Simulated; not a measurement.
# AlGaH (quartet): one geometry, many settings at distance Al1–Ga2 = 1.841 Å

Aim: run AlGaH (quartet) at one geometry under a spread of methods and options, and see what each costs and gives.

Method: the settings change from run to run; program: unnamed code, Gaussian basis.

17 further runs of the same task are left out: 13 that didn't finish, 4 set aside as unsound or not needed.

## Step 1: The geometry

The geometry derives from a PBE0/def2-TZVP stationary point (not a proven minimum). One bond is set to the value named and the two fragments are kept rigid. No spin-orbit coupling is included. The filled d shell of Ga may be among the frozen orbitals whatever the setting's name suggests; the logs give the count.

3 atoms, charge 0, spin multiplicity 4.

Atoms are counted from 1 here; the program's logs count them from 0.

Bond lengths: Al1–Ga2 1.841 Å, Al1–H3 1.582 Å. Angles: Ga2–Al1–H3 180.0°.

## Step 2: MP2 on UHF/6-31G

in.yaml reads:

```yaml
crystal:
  periodic: [false, false, false]
  atoms:
    - {symbol: Al, position_ang: [0.000000, 0.000000, 0.086367]}
    - {symbol: Ga, position_ang: [0.000000, 0.000000, -1.754633]}
    - {symbol: H, position_ang: [0.000000, 0.000000, 1.668267]}
basis:
  gaussian: {orbitals: 6-31G}
magnetization: {spin_polarized: true, initial_magnetization: 3}
correlation: {method: mp2, electrons: all}
```

On the command line:

```console
$ dft run in.yaml --threads 1 --pin off --events-out ev --progress --plain --max-ram 2393MiB
```

What it wrote:

```text
Functional definition: HF
  name "HF"
  cite "Fock, Z. Phys. 61, 126 (1930) doi:10.1007/BF01340294"
  parent pbe
  exchange = exact_x
  correlation = 0
423 factors; integrals over basis functions are off by at most 1.2e-4 eV
mean field evaluation 1: about -58917.8187 eV, gradient 6.3e0 eV
mean field evaluation 2: about -58917.8645 eV, gradient 6.3e0 eV
mean field evaluation 4: about -58918.7652 eV, gradient 2.0e0 eV
mean field evaluation 8: about -58918.8665 eV, gradient 1.5e-1 eV
mean field -58918.86738665 eV, -2165.2284398166 hartree, gradient 8.2e-6 eV, S^2 3.757741; 0 other end points of the search recorded, 0 dependent functions left out
reference -58918.86738665 eV, -2165.2284398166 hartree; 24, 21 occupied and 20, 23 virtual orbitals, 423 factors
second order -7.27637690 eV of doubles, -0.00000000 eV of singles
Total energy: -58926.14376355 eV, -2165.4958417358 hartree
```

It took 0.51 s on 1 thread of Arm Neoverse V2, shared host.

From the report: ⟨S²⟩ of the determinant 3.758 (pure quartet: 3.75).

## Step 3: CCSD on UHF/6-31G

Changes to in.yaml since step 2:

```diff
@@ -9,2 +9,3 @@
 magnetization: {spin_polarized: true, initial_magnetization: 3}
-correlation: {method: mp2, electrons: all}
+correlation: {method: ccsd, electrons: outside_noble_gas, diis_vectors: 2}
+output: {forces: true}
```

Same command.

What it wrote, shortened:

```text
Functional definition: HF
  name "HF"
  cite "Fock, Z. Phys. 61, 126 (1930) doi:10.1007/BF01340294"
  parent pbe
[...]
423 factors; integrals over basis functions are off by at most 1.2e-4 eV
[...]
mean field -58918.86738665 eV, -2165.2284398166 hartree, gradient 8.2e-6 eV, S^2 3.757741; 0 other end points of the search recorded, 0 dependent functions left out
19 core orbitals not correlated: weight in the atoms' cores, before any rotation towards them, 0.994 or more for the frozen orbitals, at most 0.003 for the correlated occupied ones
reference -58918.86738665 eV, -2165.2284398166 hartree; 5, 2 occupied and 20, 23 virtual orbitals, 423 factors
second order -1.16082551 eV of doubles, -0.00000000 eV of singles
cycle   1  -1.46162337 eV  change   -3.0e-1 eV  update   5.8e-2
[...]
cycle  16  -1.64436877 eV  change    9.6e-9 eV  update   9.3e-7
[...]
Total energy: -58920.51175542 eV, -2165.2888692544 hartree
Atom 0 at     0.000000     0.000000     0.086367 Å, force    -0.000000    -0.000000    13.252143 eV/Å
Atom 1 at     0.000000     0.000000    -1.754633 Å, force    -0.000000    -0.000000   -13.718738 eV/Å
Atom 2 at     0.000000     0.000000     1.668267 Å, force     0.000000     0.000000     0.466595 eV/Å
Dipole moment:    -0.000000    -0.000000    -0.019919 e Å
```

Wall time 1.4 s (1 thread of Arm Neoverse V2, shared host).

From the report: ⟨S²⟩ of the determinant 3.758 (pure quartet: 3.75); correlation -1.6444 eV; T1 0.020; largest double amplitude 0.06.

## Step 4: BCCD on UHF/6-31G

Changes to in.yaml since step 3:

```diff
@@ -9,3 +9,3 @@
 magnetization: {spin_polarized: true, initial_magnetization: 3}
-correlation: {method: ccsd, electrons: outside_noble_gas, diis_vectors: 2}
-output: {forces: true}
+correlation: {method: bccd, electrons: outside_noble_gas, diis_vectors: 4}
+scf: {omitted_lower_state_checks: [cluster_reference]}
```

Launched as before.

What it wrote, shortened:

```text
Functional definition: HF
  name "HF"
  cite "Fock, Z. Phys. 61, 126 (1930) doi:10.1007/BF01340294"
  parent pbe
[...]
423 factors; integrals over basis functions are off by at most 1.2e-4 eV
[...]
mean field -58918.86738665 eV, -2165.2284398166 hartree, gradient 8.2e-6 eV, S^2 3.757741; 0 other end points of the search recorded, 0 dependent functions left out
19 core orbitals not correlated: weight in the atoms' cores, before any rotation towards them, 0.994 or more for the frozen orbitals, at most 0.003 for the correlated occupied ones
reference -58918.86738665 eV, -2165.2284398166 hartree; 5, 2 occupied and 20, 23 virtual orbitals, 423 factors
second order -1.16082551 eV of doubles, -0.00000000 eV of singles
cycle   1  -1.46949141 eV  change   -3.1e-1 eV  update   5.8e-2
[...]
cycle  11  -1.64310302 eV  change    4.9e-6 eV  update   4.7e-6
Total energy: -58920.51048967 eV, -2165.2888227390 hartree
Checks for a lower state left out: cluster_reference
```

Run time: 0.75 s. Hardware: 1 thread of Arm Neoverse V2, shared host.

From the report: ⟨S²⟩ of the determinant 3.758 (pure quartet: 3.75); correlation -1.6431 eV; largest double amplitude 0.06.

## Step 5: NEVPT2(3,4)/6-31G*

in.yaml reads:

```yaml
crystal:
  periodic: [false, false, false]
  atoms:
    - {symbol: Al, position_ang: [0.000000, 0.000000, 0.086367]}
    - {symbol: Ga, position_ang: [0.000000, 0.000000, -1.754633]}
    - {symbol: H, position_ang: [0.000000, 0.000000, 1.668267]}
basis:
  gaussian: {orbitals: "6-31G*"}
magnetization: {spin_polarized: false, initial_magnetization: 3}
correlation: {method: sc_nevpt2, electrons: outside_noble_gas, active_space: {window: {electrons: 3, orbitals: 4}}}
scf: {lower_state_search: light}
```

Same command.

What it wrote, shortened:

```text
Functional definition: HF
  name "HF"
  cite "Fock, Z. Phys. 61, 126 (1930) doi:10.1007/BF01340294"
  parent pbe
[...]
508 factors; integrals over basis functions are off by at most 1.1e-3 eV
[...]
mean field -58920.73478654 eV, -2165.2970654969 hartree, gradient 2.3e-6 eV, S^2 3.750000; 0 other end points of the search recorded, 0 dependent functions left out
reference -58920.73478654 eV, -2165.2970654969 hartree; 24, 21 occupied and 32, 35 virtual orbitals, 508 factors
state -58920.73478654 eV, -2165.2970654969 hartree
state -58920.73478654 eV, -2165.2970654969 hartree; corrected -58922.75178763 eV, -2165.3711889197 hartree
WARN: 1 active orbitals are nearly empty or full. The corrections depend on them more than the energy does, and are more stable in an active space without them
Total energy: -58922.75178763 eV, -2165.3711889197 hartree
```

It took 2.1 s on 1 thread of Arm Neoverse V2, shared host.

From the report: 2 determinants; active occupations 1.00, 1.00, 1.00, 0.00. The report marks this result as in doubt.

## Step 6: NEVPT2(3,6)/cc-pVDZ

in.yaml reads:

```yaml
crystal:
  periodic: [false, false, false]
  atoms:
    - {symbol: Al, position_ang: [0.000000, 0.000000, 0.086367]}
    - {symbol: Ga, position_ang: [0.000000, 0.000000, -1.754633]}
    - {symbol: H, position_ang: [0.000000, 0.000000, 1.668267]}
basis:
  gaussian: {orbitals: cc-pVDZ, point_charges: [{charge: 1.00, position_ang: [3.713, -0.994, 0.781]}]}
magnetization: {spin_polarized: false, initial_magnetization: 3}
correlation: {method: sc_nevpt2, electrons: valence, active_space: {window: {electrons: 3, orbitals: 6}}}
scf: {lower_state_search: full}
```

Launched as before.

What it wrote:

```text
Functional definition: HF
  name "HF"
  cite "Fock, Z. Phys. 61, 126 (1930) doi:10.1007/BF01340294"
  parent pbe
  exchange = exact_x
  correlation = 0
548 factors; integrals over basis functions are off by at most 8.8e-4 eV
mean field evaluation 1: about -58926.8764 eV, gradient 7.6e0 eV
mean field evaluation 2: about -58926.8822 eV, gradient 7.6e0 eV
mean field evaluation 4: about -58927.8986 eV, gradient 1.4e0 eV
mean field evaluation 8: about -58927.9456 eV, gradient 3.4e-3 eV
mean field evaluation 16: about -58880.0481 eV, gradient 2.1e2 eV
mean field evaluation 32: about -58927.9327 eV, gradient 4.4e-1 eV
mean field evaluation 64: about -58927.9038 eV, gradient 1.2e0 eV
mean field -58927.94562829 eV, -2165.5620590436 hartree, gradient 4.0e-6 eV, S^2 3.750000; 5 other end points of the search recorded, 0 dependent functions left out
reference -58927.94562829 eV, -2165.5620590436 hartree; 24, 21 occupied and 26, 29 virtual orbitals, 548 factors
state -58928.12873316 eV, -2165.5687880233 hartree
state -58928.12873316 eV, -2165.5687880233 hartree; corrected -58930.83228223 eV, -2165.6681416193 hartree
Total energy: -58930.83228223 eV, -2165.6681416193 hartree
```

It took 3 s on 1 thread of Arm Neoverse V2, shared host.

From the report: 20 determinants; active occupations 0.99, 0.99, 0.99, 0.01, 0.01, 0.01.

## Step 7: CCSDT(Q)/B on UHF/6-31G

in.yaml reads:

```yaml
crystal:
  periodic: [false, false, false]
  atoms:
    - {symbol: Al, position_ang: [0.000000, 0.000000, 0.086367]}
    - {symbol: Ga, position_ang: [0.000000, 0.000000, -1.754633]}
    - {symbol: H, position_ang: [0.000000, 0.000000, 1.668267]}
basis:
  gaussian: {orbitals: 6-31G, fitting: {mean_field: def2-universal-jkfit}, point_charges: [{charge: -1.00, position_ang: [4.665, -0.210, -0.362]}]}
magnetization: {spin_polarized: true, initial_magnetization: 3}
correlation: {method: ccsdt_q_b, electrons: outside_noble_gas}
accuracy: high
scf: {lower_state_search: full}
output: {forces: true}
```

Launched as before.

What it wrote, shortened:

```text
Functional definition: HF
  name "HF"
  cite "Fock, Z. Phys. 61, 126 (1930) doi:10.1007/BF01340294"
  parent pbe
[...]
412 factors; integrals over basis functions are off by at most 8.0e-2 eV
[...]
mean field -58919.01252504 eV, -2165.2337735541 hartree, gradient 3.9e-8 eV, S^2 3.757694; 5 other end points of the search recorded, 0 dependent functions left out
determinant -58919.01252504 eV, -2165.2337735541 hartree, with singles and doubles -58920.63469776 eV, -2165.2933873020 hartree
determinant -58915.61638263 eV, -2165.1089676227 hartree, with singles and doubles -58917.02086330 eV, -2165.1605813351 hartree
19 core orbitals not correlated: weight in the atoms' cores, before any rotation towards them, 0.994 or more for the frozen orbitals, at most 0.003 for the correlated occupied ones
reference -58919.01252504 eV, -2165.2337735541 hartree; 5, 2 occupied and 20, 23 virtual orbitals, 412 factors
second order -1.15633442 eV of doubles, -0.00000000 eV of singles
cycle   1  -1.45612584 eV  change   -3.0e-1 eV  update   6.0e-2
[...]
cycle  24  -1.68458376 eV  change   3.7e-10 eV  update  4.0e-10
perturbative correction -0.00192472 eV, -0.0000707322 hartree
[...]
Total energy: -58920.69903352 eV, -2165.2957515976 hartree
Atom 0 at     0.000000     0.000000     0.086367 Å, force     0.170066    -0.007656    13.150316 eV/Å
Atom 1 at     0.000000     0.000000    -1.754633 Å, force    -0.024434     0.001100   -13.680233 eV/Å
Atom 2 at     0.000000     0.000000     1.668267 Å, force    -0.041464     0.001867     0.524323 eV/Å
Dipole moment:     0.259490    -0.011681     0.039053 e Å
```

It took 20 s on 1 thread of Arm Neoverse V2, shared host; peak memory 0.34 GiB.

From the report: ⟨S²⟩ of the determinant 3.758 (pure quartet: 3.75); correlation -1.6865 eV; T1 0.021; largest double amplitude 0.06.

## Step 8: The runs in one table

Where basis and cores are those of an earlier FCI/6-31G run (-58920.5531 eV), and the state is the same kind, the miss against it is given. † marks a result that the program doubts.

```tsv
level	correlated	functions	energy (eV)	from FCI (meV)	time
MP2 on UHF/6-31G	all	44	-58926.1438		0.51 s
CCSD on UHF/6-31G	outside noble gas	44	-58920.5118	41.3	1.4 s
BCCD on UHF/6-31G	outside noble gas	44	-58920.5105	42.6	0.75 s
NEVPT2(3,4)/6-31G* †	outside noble gas	56	-58922.7518		2.1 s
NEVPT2(3,6)/cc-pVDZ (beside a point charge)	valence	50	-58930.8323		3 s
CCSDT(Q)/B on UHF/6-31G (beside a point charge)	outside noble gas	44	-58920.6990		20 s
```

## Step 9: Outcome

```
quantity                                                  value
    runs                                                      6
quickest                               MP2 on UHF/6-31G, 0.51 s
 slowest  CCSDT(Q)/B on UHF/6-31G (beside a point charge), 20 s
```

What this shows: Total energies in different bases, with other cores or another treatment of relativity can't be set against each other. CCSDT(Q)/B on UHF/6-31G (beside a point charge) took 38 times as long as MP2 on UHF/6-31G; the jobs differ in more than the method. Among the correlated runs with a miss given, it spans +41 to +43 meV.
